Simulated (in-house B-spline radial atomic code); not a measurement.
**Rn¹⁷⁺: ionisation energy by several methods**

Wanted: one ionisation energy, Rn¹⁷⁺ to configuration [Xe] 4f14, up the ladder of functionals.

Program: in-house B-spline radial atomic code version 1. Level of theory: non-relativistic, several functionals, spin-polarised, exact exchange averaged over the configuration; spherical all-electron atom at the radial basis limit. These are calculated values, not measurements, unless marked.

## (1) Starting point

```
element       : radon (Z = 86)
charge        : +17
electrons     : 69
configuration : [Xe] 4f14 5d1
nucleus       : point
```

The outer shells:

[Xe] 4f14 5d1
```
[Xe] core
4f [↑↓][↑↓][↑↓][↑↓][↑↓][↑↓][↑↓]
5d [↑ ][  ][  ][  ][  ]
```

Where spins are not typed, each open shell is filled with up spins first.

## (2) LC-ωPBE, a range-separated hybrid

Input settings:

```ini
Z = 86
electrons = 69.0
configuration = [Xe] 4f14 5d1
hamiltonian = nr
method = lc_wpbe
spin_polarised = True
exact_exchange = averaged over the configuration
```

Started as:

```bash
> python run_scf.py task.json out
```

One command runs all members of the session, one after another, from task.json.

Results of the run (chosen fields of its result record, rounded):

```text
{
  "status": "converged",
  "scf [iteration, energy, orbital gradient]": [
    [1, -21649.2435158, 3.08],
    [2, -21726.6136989, 2.42],
    [3, -21771.1557959, 0.533],
    [4, -21773.687679, 0.122],
    [5, -21773.7687349, 0.0607],
    [6, -21773.8041107, 0.00883],
    [7, -21773.8046427, 0.00034],
    [8, -21773.8046433, 2.62e-05],
    [9, -21773.8046433, 2.45e-07]
  ],
  "energy [hartree]": {"total": -21773.8046433, "kinetic": 21769.4983113, "nuclear": -50849.0455057, "coulomb": 7682.88385715, "exact_exchange": -15.2343638105, "xc": -361.906942248},
  "orbitals [hartree, bohr; first row names the columns]": [
    ["name", "occ", "eps", "<r>", "<r^2>", "<1/r>", "r_max", "density_at_nucleus", "spin_orbit_zeta"],
    ["1s up", 1.0, -3220.1594, 0.017592, 0.00041344, 85.449, 0.011678, 199960.0, "-"],
    ["1s down", 1.0, -3220.1594, 0.017592, 0.00041344, 85.449, 0.011678, 199960.0, "-"],
    ["2s up", 1.0, -560.15203, 0.073822, 0.0063836, 20.198, 0.063307, 22310.0, "-"],
    ["2s down", 1.0, -560.14299, 0.073822, 0.0063836, 20.198, 0.063307, 22310.0, "-"],
    ["2p up", 3.0, -540.94024, 0.06231, 0.0046969, 20.238, 0.049046, "-", 50.846],
    ["2p down", 3.0, -540.93342, 0.062309, 0.0046968, 20.238, 0.049046, "-", 50.847],
    ["3s up", 1.0, -146.50038, 0.18481, 0.03889, 7.901, 0.17187, 5091.2, "-"],
    ["3s down", 1.0, -146.49669, 0.18481, 0.038888, 7.9012, 0.17187, 5091.5, "-"],
    ["3p up", 3.0, -137.26715, 0.17559, 0.035613, 7.8608, 0.16128, "-", 11.296],
    ["3p down", 3.0, -137.26349, 0.17559, 0.035612, 7.8609, 0.16128, "-", 11.296],
    ["3d up", 5.0, -120.06543, 0.15262, 0.027138, 7.8037, 0.12614, "-", 1.8567],
    ["3d down", 5.0, -120.05938, 0.15262, 0.027138, 7.8036, 0.12615, "-", 1.8566],
    ["4s up", 1.0, -44.096007, 0.39874, 0.17877, 3.5321, 0.37812, 1325.1, "-"],
    ["4s down", 1.0, -44.090163, 0.39872, 0.17874, 3.532, 0.37814, 1324.9, "-"],
    ["4p up", 3.0, -39.947451, 0.3996, 0.1808, 3.452, 0.37562, "-", 2.8159],
    ["4p down", 3.0, -39.940904, 0.39957, 0.18076, 3.452, 0.37564, "-", 2.8156],
    ["4d up", 5.0, -32.262487, 0.39907, 0.18292, 3.2919, 0.36455, "-", 0.41595],
    ["4d down", 5.0, -32.254175, 0.39901, 0.18284, 3.2921, 0.36458, "-", 0.41596],
    ["5s up", 1.0, -17.735978, 0.80811, 0.72559, 1.6729, 0.78023, 352.27, "-"],
    ["5s down", 1.0, -17.679713, 0.80764, 0.72494, 1.6748, 0.77944, 353.4, "-"],
    ["5p up", 3.0, -16.107026, 0.83694, 0.78049, 1.602, 0.80421, "-", 0.71694],
    ["5p down", 3.0, -16.045989, 0.83654, 0.77997, 1.6036, 0.80339, "-", 0.71911],
    ["4f up", 7.0, -21.72929, 0.39303, 0.18108, 3.0298, 0.31505, "-", 0.079854],
    ["4f down", 7.0, -21.719654, 0.3928, 0.18082, 3.0309, 0.31506, "-", 0.079907],
    ["5d up", 1.0, -13.253626, 0.90425, 0.91655, 1.4574, 0.8595, "-", 0.095736]
  ],
  "sum_r [bohr^k]": {"-1": 591.268, "1": 23.73267, "2": 13.45735},
  "density_at_nucleus [bohr^-3]": 458087.4,
  "spin_density_at_nucleus [bohr^-3]": -1.42738,
  "mass_velocity [hartree]": -4681.968,
  "darwin [hartree]": 3295.318,
  "radius_at_0.001 [bohr]": 1.91,
  "radius_enclosing_fraction [bohr]": {"0.5": 0.2851, "0.9": 0.7404, "0.99": 1.226},
  "slater [hartree]": {
    "F0(5p up,5p up)": 1.0711,
    "F2(5p up,5p up)": 0.58359,
    "F0(5p up,5p down)": 1.0713,
    "F2(5p up,5p down)": 0.5835,
    "F0(5p up,5d up)": 1.0282,
    "F2(5p up,5d up)": 0.55245,
    "G1(5p up,5d up)": 0.6993,
    "G3(5p up,5d up)": 0.44677,
    "F0(5p down,5p down)": 1.0716,
    "F2(5p down,5p down)": 0.58342,
    "F0(5p down,5d up)": 1.0285,
    "F2(5p down,5d up)": 0.5523,
    "F0(5d up,5d up)": 0.99146,
    "F2(5d up,5d up)": 0.53298,
    "F4(5d up,5d up)": 0.368
  },
  "ionisation_energy [hartree]": 13.493117
}
```

Run time: 1.2 s. Hardware: 1 thread, shared host.

The run also solves the next ion with the same method; the record keeps the difference, ionisation_energy. radius_at_0.001 is where the density falls to 0.001 electrons per bohr³.

Radial density 4πr²n(r) and radial functions P(r) = rR(r):

```csv
r (bohr),4πr²n,5p down,5d up
0.00144,9.318,0.0032,0.0000
0.00216,18.52,0.0071,0.0001
0.00324,34.63,0.0152,0.0003
0.00485,58.92,0.0317,0.0009
0.00727,87.88,0.0640,0.0028
0.0109,108.7,0.1223,0.0086
0.0164,108.5,0.2152,0.0250
0.0245,103.3,0.3256,0.0663
0.0368,131.1,0.3832,0.1591
0.0551,157.4,0.2400,0.3185
0.0826,133.6,-0.1817,0.4810
0.124,147.4,-0.5378,0.4105
0.186,120.2,-0.1389,-0.1195
0.279,97.09,0.7011,-0.6936
0.418,88.19,0.3667,-0.3350
0.626,30.58,-0.9900,0.8167
0.939,14.38,-1.2154,1.2246
1.41,1.425,-0.3910,0.5327
2.11,0.01011,-0.0298,0.0633
3.16,2.033e-06,-0.0003,0.0012
```

Clear maxima of the radial density (full grid of the record): 0.013, 0.055, 0.12, 0.34 bohr.

## (3) r2SCAN0, a global hybrid

Changes to the settings of step 2:

```diff
@@ -4,3 +4,3 @@
 hamiltonian = nr
-method = lc_wpbe
+method = r2scan0
 spin_polarised = True
```

Results of the run:

```text
{
  "status": "converged",
  "iterations": 8,
  "energy [hartree]": {"total": -21775.0932474, "kinetic": 21770.9668693, "nuclear": -50850.9807059, "coulomb": 7683.49117334, "exact_exchange": -93.5657721681, "xc": -285.004811999},
  "orbitals [hartree, bohr; first row names the columns]": [
    ["name", "occ", "eps", "<r>"],
    ["1s up", 1.0, -3228.3664, 0.017594],
    ["1s down", 1.0, -3228.3664, 0.017594],
    ["2s up", 1.0, -563.70043, 0.073812],
    ["2s down", 1.0, -563.68577, 0.073812],
    ["2p up", 3.0, -544.05527, 0.062327],
    ["2p down", 3.0, -544.04344, 0.062326],
    ["3s up", 1.0, -148.11981, 0.18464],
    ["3s down", 1.0, -148.11538, 0.18463],
    ["3p up", 3.0, -138.68097, 0.17553],
    ["3p down", 3.0, -138.67632, 0.17552],
    ["3d up", 5.0, -121.14993, 0.1527],
    ["3d down", 5.0, -121.14023, 0.1527],
    ["4s up", 1.0, -44.865074, 0.39783],
    ["4s down", 1.0, -44.856819, 0.39782],
    ["4p up", 3.0, -40.586227, 0.39892],
    ["4p down", 3.0, -40.576238, 0.3989],
    ["4d up", 5.0, -32.676345, 0.39886],
    ["4d down", 5.0, -32.661254, 0.39882],
    ["5s up", 1.0, -17.80932, 0.80895],
    ["5s down", 1.0, -17.734038, 0.80838],
    ["5p up", 3.0, -16.097288, 0.83789],
    ["5p down", 3.0, -16.013977, 0.83727],
    ["4f up", 7.0, -21.874751, 0.39286],
    ["4f down", 7.0, -21.861239, 0.39261],
    ["5d up", 1.0, -13.161646, 0.90401]
  ],
  "sum_r [bohr^k]": {"-1": 591.2905, "1": 23.72882, "2": 13.45139},
  "ionisation_energy [hartree]": 13.4850868
}
```

Wall time 0.78 s (1 thread, shared host).

Meta-GGA runs start from a PBE run whose iterations are not counted.

## (4) BHandHLYP, a global hybrid

Changes to the settings of step 3:

```diff
@@ -4,3 +4,3 @@
 hamiltonian = nr
-method = r2scan0
+method = bhandhlyp
 spin_polarised = True
```

Results of the run:

```text
{
  "status": "converged",
  "iterations": 9,
  "energy [hartree]": {"total": -21775.1877768, "kinetic": 21771.614261, "nuclear": -50852.026688, "coulomb": 7683.76350705, "exact_exchange": -187.132397633, "xc": -191.406459139},
  "orbitals [hartree, bohr; first row names the columns]": [
    ["name", "occ", "eps", "<r>"],
    ["1s up", 1.0, -3231.8383, 0.017592],
    ["1s down", 1.0, -3231.838, 0.017592],
    ["2s up", 1.0, -565.00475, 0.073805],
    ["2s down", 1.0, -564.99177, 0.073805],
    ["2p up", 3.0, -545.32279, 0.062323],
    ["2p down", 3.0, -545.3108, 0.062322],
    ["3s up", 1.0, -148.7901, 0.18466],
    ["3s down", 1.0, -148.78387, 0.18466],
    ["3p up", 3.0, -139.3161, 0.17554],
    ["3p down", 3.0, -139.3101, 0.17553],
    ["3d up", 5.0, -121.75015, 0.15268],
    ["3d down", 5.0, -121.73979, 0.15269],
    ["4s up", 1.0, -45.185145, 0.39788],
    ["4s down", 1.0, -45.174611, 0.39785],
    ["4p up", 3.0, -40.898275, 0.39887],
    ["4p down", 3.0, -40.886225, 0.39884],
    ["4d up", 5.0, -32.967172, 0.39876],
    ["4d down", 5.0, -32.949157, 0.39873],
    ["5s up", 1.0, -17.9417, 0.80911],
    ["5s down", 1.0, -17.861955, 0.80863],
    ["5p up", 3.0, -16.188752, 0.83873],
    ["5p down", 3.0, -16.096585, 0.8385],
    ["4f up", 7.0, -22.106901, 0.39256],
    ["4f down", 7.0, -22.094296, 0.39232],
    ["5d up", 1.0, -13.275621, 0.90712]
  ],
  "sum_r [bohr^k]": {"-1": 591.3026, "1": 23.73315, "2": 13.46538},
  "ionisation_energy [hartree]": 13.4900586
}
```

Wall time 0.69 s (1 thread, shared host).

## (5) Results

| method | rung | total energy (hartree) | ΔSCF (eV) | −ε highest (eV) | ΔSCF less tabulated (eV) |
| --- | --- | --- | --- | --- | --- |
| r2SCAN0 | global hybrid | -21775.0932 | 366.95 | 358.15 (5d up) | -0.05 |
| BHandHLYP | global hybrid | -21775.1878 | 367.08 | 361.25 (5d up) | +0.08 |
| LC-ωPBE | range-separated hybrid | -21773.8046 | 367.17 | 360.65 (5d up) | +0.17 |

What this shows: The tabulated ionisation energy is 367 ± 3 eV (tabulated theoretical; NIST Atomic Spectra Database). r2SCAN0 comes nearest (-0.05 eV) and LC-ωPBE is farthest (+0.17 eV, 0.045 %). The table's own uncertainty is as large as these misses, so the order means little. These runs lack relativity altogether, which can outweigh the gaps between the methods, so the nearest may be so by luck. These runs leave out relativity, which matters at this nuclear charge. Open shells are averaged (over orientations, and over spins where the run is restricted), while tables refer to the lowest levels.

Cost against accuracy (CPU time on one thread of a shared host; * marks runs that also wrote radial tables):

| method | CPU time | miss (eV) |
| --- | --- | --- |
| BHandHLYP | 0.69 s | +0.08 |
| r2SCAN0* | 0.78 s | -0.05 |
| LC-ωPBE* | 1.2 s | +0.17 |
